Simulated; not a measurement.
# CH₅NOSi: a spread of methods and bases

Aim: run CH₅NOSi under a spread of inputs, and see what each costs and gives.

Program: an electronic-structure code, Gaussian basis. Level of theory: the settings change from run to run. These are calculated values, not measurements.

### Step 1. The geometry

The structure was relaxed beforehand with PBE0-D4 in a triple-zeta def2 set.

SMILES `CO[Si]N`, 9 atoms, charge 0, spin multiplicity 1.

Atoms are counted from 1 here; the program's logs count them from 0.

Bond lengths: C1–O2 1.408 Å, C1–H5 1.093 Å, C1–H6 1.097 Å, C1–H7 1.093 Å, O2–Si3 1.660 Å, Si3–N4 1.705 Å, N4–H8 1.007 Å, N4–H9 1.010 Å. Angles: O2–C1–H5 109.6°, O2–C1–H6 112.1°, O2–C1–H7 109.6°, H5–C1–H6 108.4°, H5–C1–H7 108.5°, H6–C1–H7 108.4°, C1–O2–Si3 122.8°, O2–Si3–N4 97.4°, Si3–N4–H8 122.1°, Si3–N4–H9 124.6°, H8–N4–H9 113.2°.

### Step 2. wB97M-V/aug-pcseg-2

Set apart from the defaults: multiplicity 3, restricted open-shell orbitals, atoms shaken by 0.03 Å.

in.yaml reads:

```yaml
crystal:
  periodic: [false, false, false]
  atoms:
    - {symbol: C, position_ang: [-0.025989, 0.526517, -1.582525]}
    - {symbol: O, position_ang: [0.222483, 0.274781, -0.306303]}
    - {symbol: Si, position_ang: [-0.681836, -0.890467, 0.598197]}
    - {symbol: N, position_ang: [0.128634, -0.617808, 2.088845]}
    - {symbol: H, position_ang: [-0.319477, 1.488391, -1.792155]}
    - {symbol: H, position_ang: [-0.835997, -0.125054, -2.006782]}
    - {symbol: H, position_ang: [0.914859, 0.356132, -2.218320]}
    - {symbol: H, position_ang: [-0.094270, -1.117045, 2.926139]}
    - {symbol: H, position_ang: [0.837814, 0.048956, 2.248895]}
basis:
  gaussian: {orbitals: aug-pcseg-2}
magnetization: {spin_polarized: false, initial_magnetization: 2}
hamiltonian: {xc: {name: wB97M-V}}
output: {forces: true}
```

Started as:

```
> dft run in.yaml --threads 4 --pin off --events-out ev --progress --plain --max-ram 10444MiB
```

The program printed (excerpt; [...] marks lines left out):

```text
Functional definition: wB97M-V
  name "wB97M-V"
  cite "Mardirossian & Head-Gordon, J. Chem. Phys. 144, 214110 (2016) doi:10.1063/1.4952647"
  cite "Becke, J. Chem. Phys. 107, 8554 (1997) doi:10.1063/1.475007"
  cite "Vydrov & Van Voorhis, J. Chem. Phys. 133, 244103 (2010) doi:10.1063/1.3521275"
  # Of w^i u^j: cxij and so on, Table III.
[...]
  gx(w, u) = 1 - cx + cx01*u + cx10*w
  gss(w, u) = css00 + css04*u^4 + css10*w + css20*w^2 + css43*w^4*u^3
  gos(w, u) = cos00 + cos10*w + (cos20 + cos21*u)*w^2 + (cos60 + cos61*u)*w^6
[...]
      + integral(e_c_pw_mod_opposite_spin*gos(b97_w_opposite, b97_u_opposite)) + vv10(b, c)
1229 factors; their error is unknown
569 factors; integrals over basis functions are off by at most 3.9e-5 eV
[...]
mean field -12530.22920542 eV, -460.4774300046 hartree, gradient 4.3e-5 eV, S^2 2.000000; 2 other end points of the search recorded, 0 dependent functions left out
[...]
reference -12530.22929481 eV, -460.4774332897 hartree; 21, 19 occupied and 282, 284 virtual orbitals, 1229 factors
Total energy: -12530.22929481 eV, -460.4774332897 hartree
Atom 0 at    -0.025989     0.526517    -1.582525 Å, force     0.730244    -2.414287    -4.417972 eV/Å
Atom 1 at     0.222483     0.274781    -0.306303 Å, force    -0.640708    -1.655508     3.643523 eV/Å
Atom 2 at    -0.681836    -0.890467     0.598197 Å, force     1.666660     1.734251    -0.295933 eV/Å
Atom 3 at     0.128634    -0.617808     2.088845 Å, force    -0.983068    -1.240932     0.628094 eV/Å
Atom 4 at    -0.319477     1.488391    -1.792155 Å, force    -0.739019     2.553197    -0.101253 eV/Å
Atom 5 at    -0.835997    -0.125054    -2.006782 Å, force     0.693921     0.406340     0.067229 eV/Å
Atom 6 at     0.914859     0.356132    -2.218320 Å, force    -1.190330     0.038427     0.698092 eV/Å
Atom 7 at    -0.094270    -1.117045     2.926139 Å, force    -0.102069    -0.156537     0.117919 eV/Å
Atom 8 at     0.837814     0.048956     2.248895 Å, force     0.564368     0.735049    -0.339698 eV/Å
Dipole moment:    -0.029439    -0.032458     0.138895 e Å
```

Run time: 23 s. Hardware: 4 threads of Arm Neoverse V2, shared host; peak memory 1.6 GiB.

Largest force 5.087 eV/Å, dipole 0.70 D.

### Step 3. wB97/aug-pcseg-2

This run has multiplicity 3, coordinates scaled by 0.92.

in.yaml reads:

```yaml
crystal:
  periodic: [false, false, false]
  atoms:
    - {symbol: C, position_ang: [-0.036574, 0.469177, -1.501532]}
    - {symbol: O, position_ang: [0.178962, 0.246817, -0.244194]}
    - {symbol: Si, position_ang: [-0.598007, -0.796718, 0.555892]}
    - {symbol: N, position_ang: [0.116711, -0.568019, 1.933112]}
    - {symbol: H, position_ang: [-0.306813, 1.428958, -1.633194]}
    - {symbol: H, position_ang: [-0.766093, -0.121866, -1.872581]}
    - {symbol: H, position_ang: [0.806272, 0.300164, -2.023637]}
    - {symbol: H, position_ang: [-0.107441, -1.051296, 2.690605]}
    - {symbol: H, position_ang: [0.794401, 0.050002, 2.079796]}
basis:
  gaussian: {orbitals: aug-pcseg-2}
magnetization: {spin_polarized: true, initial_magnetization: 2}
hamiltonian: {xc: {name: wB97}}
output: {forces: true}
```

The command is unchanged.

The program printed (excerpt; [...] marks lines left out):

```text
Functional definition: wB97
  name "wB97"
  cite "Chai & Head-Gordon, J. Chem. Phys. 128, 084106 (2008) doi:10.1063/1.2834918"
  cite "Becke, J. Chem. Phys. 107, 8554 (1997) doi:10.1063/1.475007"
[...]
  # The coefficients of nought are those of the uniform gas.
[...]
      + integral(e_c_pw_opposite_spin*poly(b97_u_opposite, 1, cos1, cos2, cos3, cos4))
1222 factors; their error is unknown
696 factors; integrals over basis functions are off by at most 3.3e-5 eV
[...]
mean field -12529.96630570 eV, -460.4677686183 hartree, gradient 2.4e-5 eV, S^2 2.002210; 0 other end points of the search recorded, 0 dependent functions left out
[...]
reference -12529.96629921 eV, -460.4677683796 hartree; 21, 19 occupied and 282, 284 virtual orbitals, 1222 factors
Total energy: -12529.96629921 eV, -460.4677683796 hartree
Atom 0 at    -0.036574     0.469177    -1.501532 Å, force    -0.042443     0.709712    -2.172901 eV/Å
Atom 1 at     0.178962     0.246817    -0.244194 Å, force     2.830631     2.094794     2.019127 eV/Å
Atom 2 at    -0.598007    -0.796718     0.555892 Å, force    -4.294990    -3.712732    -1.518525 eV/Å
Atom 3 at     0.116711    -0.568019     1.933112 Å, force    -0.147931    -0.828279     1.970750 eV/Å
Atom 4 at    -0.306813     1.428958    -1.633194 Å, force    -1.092804     3.685469    -0.822638 eV/Å
Atom 5 at    -0.766093    -0.121866    -1.872581 Å, force    -2.640890    -2.022665    -1.680591 eV/Å
Atom 6 at     0.806272     0.300164    -2.023637 Å, force     3.129161    -0.596022    -2.303581 eV/Å
Atom 7 at    -0.107441    -1.051296     2.690605 Å, force    -1.001515    -2.392156     4.057384 eV/Å
Atom 8 at     0.794401     0.050002     2.079796 Å, force     3.260780     3.061880     0.450977 eV/Å
Dipole moment:     0.144218     0.109579     0.094665 e Å
```

Wall time 27 s (4 threads of Arm Neoverse V2, shared host); peak memory 1.6 GiB.

Largest force 5.877 eV/Å, dipole 0.98 D, ⟨S²⟩ 2.002.

### Step 4. revPBE0/def2-TZVP

Set apart from the defaults: multiplicity 3, high accuracy.

in.yaml reads:

```yaml
crystal:
  periodic: [false, false, false]
  atoms:
    - {symbol: C, position_ang: [-0.039754, 0.509975, -1.632099]}
    - {symbol: O, position_ang: [0.194524, 0.268279, -0.265428]}
    - {symbol: Si, position_ang: [-0.650007, -0.865998, 0.604230]}
    - {symbol: N, position_ang: [0.126860, -0.617412, 2.101208]}
    - {symbol: H, position_ang: [-0.333492, 1.553216, -1.775211]}
    - {symbol: H, position_ang: [-0.832710, -0.132463, -2.035414]}
    - {symbol: H, position_ang: [0.876383, 0.326266, -2.199606]}
    - {symbol: H, position_ang: [-0.116784, -1.142713, 2.924571]}
    - {symbol: H, position_ang: [0.863479, 0.054350, 2.260648]}
basis:
  gaussian: {orbitals: def2-TZVP}
magnetization: {spin_polarized: true, initial_magnetization: 2}
hamiltonian: {xc: {name: revPBE0}}
accuracy: high
```

Launched as before.

The program printed (excerpt; [...] marks lines left out):

```text
Functional definition: revPBE0
  name "revPBE0"
  cite "Zhang & Yang, Phys. Rev. Lett. 80, 890 (1998) doi:10.1103/PhysRevLett.80.890"
  cite "Adamo & Barone, J. Chem. Phys. 110, 6158 (1999) doi:10.1063/1.478522"
  cite "Perdew, Burke & Ernzerhof, Phys. Rev. Lett. 77, 3865 (1996) doi:10.1103/PhysRevLett.77.3865"
[...]
2916 factors; integrals over basis functions are off by at most 1.9e-8 eV
[...]
mean field -12529.44034049 eV, -460.4484397532 hartree, gradient 7.5e-8 eV, S^2 2.002913; 0 other end points of the search recorded, 0 dependent functions left out
reference -12529.44034412 eV, -460.4484398868 hartree; 21, 19 occupied and 139, 141 virtual orbitals, 2916 factors
Total energy: -12529.44034412 eV, -460.4484398868 hartree
```

Run time: 7 s. Hardware: 4 threads of Arm Neoverse V2, shared host; peak memory 0.86 GiB.

⟨S²⟩ 2.003.

### Step 5. CAM-B3LYP/def2-TZVPP

Set apart from the defaults: charge +1, multiplicity 2, atoms shaken by 0.03 Å, a point charge of 1.00 e beside it, relativity set to scalar, high accuracy.

in.yaml reads:

```yaml
crystal:
  periodic: [false, false, false]
  atoms:
    - {symbol: C, position_ang: [-0.044054, 0.575758, -1.637511]}
    - {symbol: O, position_ang: [0.241144, 0.267930, -0.270284]}
    - {symbol: Si, position_ang: [-0.648526, -0.889073, 0.579725]}
    - {symbol: N, position_ang: [0.117844, -0.590640, 2.123592]}
    - {symbol: H, position_ang: [-0.298502, 1.538150, -1.822125]}
    - {symbol: H, position_ang: [-0.848101, -0.155306, -2.054068]}
    - {symbol: H, position_ang: [0.884329, 0.301657, -2.161406]}
    - {symbol: H, position_ang: [-0.117492, -1.157843, 2.886165]}
    - {symbol: H, position_ang: [0.866781, 0.089074, 2.260943]}
basis:
  gaussian: {orbitals: def2-TZVPP, point_charges: [{charge: 1.00, position_ang: [3.620, 0.863, 0.326]}]}
total_charge: 1
magnetization: {spin_polarized: true, initial_magnetization: 1}
hamiltonian: {xc: {name: CAM-B3LYP}, pseudopotentials: {relativity: scalar}}
accuracy: high
```

Launched as before.

The program printed (excerpt; [...] marks lines left out):

```text
Functional definition: CAM-B3LYP
  name "CAM-B3LYP"
  cite "Yanai, Tew & Handy, Chem. Phys. Lett. 393, 51 (2004) doi:10.1016/j.cplett.2004.06.011"
  cite "Iikura, Tsuneda, Yanai & Hirao, J. Chem. Phys. 115, 3540 (2001) doi:10.1063/1.1383587"
  cite "Becke, Phys. Rev. A 38, 3098 (1988) doi:10.1103/PhysRevA.38.3098"
  cite "Lee, Yang & Parr, Phys. Rev. B 37, 785 (1988) doi:10.1103/PhysRevB.37.785"
  cite "Vosko, Wilk & Nusair, Can. J. Phys. 58, 1200 (1980) doi:10.1139/p80-159"
[...]
  # Exact exchange under (alpha + beta erf(omega r))/r, Becke's under what is left of 1/r.
[...]
3638 factors; integrals over basis functions are off by at most 3.6e-8 eV
505 factors; integrals over basis functions are off by at most 2.6e-9 eV
[...]
mean field -12539.81901171 eV, -460.8298488858 hartree, gradient 9.7e-8 eV, S^2 0.755241; 2 other end points of the search recorded, 0 dependent functions left out
reference -12539.81903158 eV, -460.8298496159 hartree; 20, 19 occupied and 185, 186 virtual orbitals, 3638 factors
Total energy: -12539.81903158 eV, -460.8298496159 hartree
Relativity: scalar
```

It took 13 s on 4 threads of Arm Neoverse V2, shared host; peak memory 1.5 GiB.

⟨S²⟩ 0.755.

### Step 6. PBE0/aug-cc-pVDZ

Set apart from the defaults: D3(BJ) dispersion, high accuracy.

in.yaml reads:

```yaml
crystal:
  periodic: [false, false, false]
  atoms:
    - {symbol: C, position_ang: [-0.039754, 0.509975, -1.632099]}
    - {symbol: O, position_ang: [0.194524, 0.268279, -0.265428]}
    - {symbol: Si, position_ang: [-0.650007, -0.865998, 0.604230]}
    - {symbol: N, position_ang: [0.126860, -0.617412, 2.101208]}
    - {symbol: H, position_ang: [-0.333492, 1.553216, -1.775211]}
    - {symbol: H, position_ang: [-0.832710, -0.132463, -2.035414]}
    - {symbol: H, position_ang: [0.876383, 0.326266, -2.199606]}
    - {symbol: H, position_ang: [-0.116784, -1.142713, 2.924571]}
    - {symbol: H, position_ang: [0.863479, 0.054350, 2.260648]}
basis:
  gaussian: {orbitals: aug-cc-pVDZ}
hamiltonian: {xc: {name: PBE0}, dispersion: d3bj}
accuracy: high
output: {forces: true}
```

The command is unchanged.

The program printed (excerpt; [...] marks lines left out):

```text
Functional definition: PBE0
  name "PBE0"
  cite "Adamo & Barone, J. Chem. Phys. 110, 6158 (1999) doi:10.1063/1.478522"
  cite "Perdew, Burke & Ernzerhof, Phys. Rev. Lett. 77, 3865 (1996) doi:10.1103/PhysRevLett.77.3865"
  parent pbe
[...]
2833 factors; integrals over basis functions are off by at most 3.4e-9 eV
[...]
mean field -12525.90146646 eV, -460.3183885316 hartree, gradient 2.9e-8 eV, S^2 0.000000; 0 other end points of the search recorded, 0 dependent functions left out
[...]
reference -12525.90147264 eV, -460.3183887586 hartree; 20, 20 occupied and 121, 121 virtual orbitals, 2833 factors
Total energy: -12526.03863191 eV, -460.3234292688 hartree
Atom 0 at    -0.039754     0.509975    -1.632099 Å, force    -0.029797    -0.029321    -0.000870 eV/Å
Atom 1 at     0.194524     0.268279    -0.265428 Å, force     0.691593     0.822859    -0.405633 eV/Å
Atom 2 at    -0.650007    -0.865998     0.604230 Å, force    -1.024853    -0.982373    -0.083501 eV/Å
Atom 3 at     0.126860    -0.617412     2.101208 Å, force     0.277623     0.102393     0.495906 eV/Å
Atom 4 at    -0.333492     1.553216    -1.775211 Å, force    -0.055103     0.198241    -0.013047 eV/Å
Atom 5 at    -0.832710    -0.132463    -2.035414 Å, force    -0.140988    -0.115297    -0.068400 eV/Å
Atom 6 at     0.876383     0.326266    -2.199606 Å, force     0.178767    -0.038808    -0.095103 eV/Å
Atom 7 at    -0.116784    -1.142713     2.924571 Å, force    -0.042112    -0.090465     0.141346 eV/Å
Atom 8 at     0.863479     0.054350     2.260648 Å, force     0.144870     0.132770     0.029303 eV/Å
Dipole moment:     0.127500     0.094783     0.089717 e Å
```

Wall time 5 s (4 threads of Arm Neoverse V2, shared host); peak memory 0.62 GiB.

Largest force 1.422 eV/Å, dipole 0.88 D.

(Part 1 of 2 ends here.)
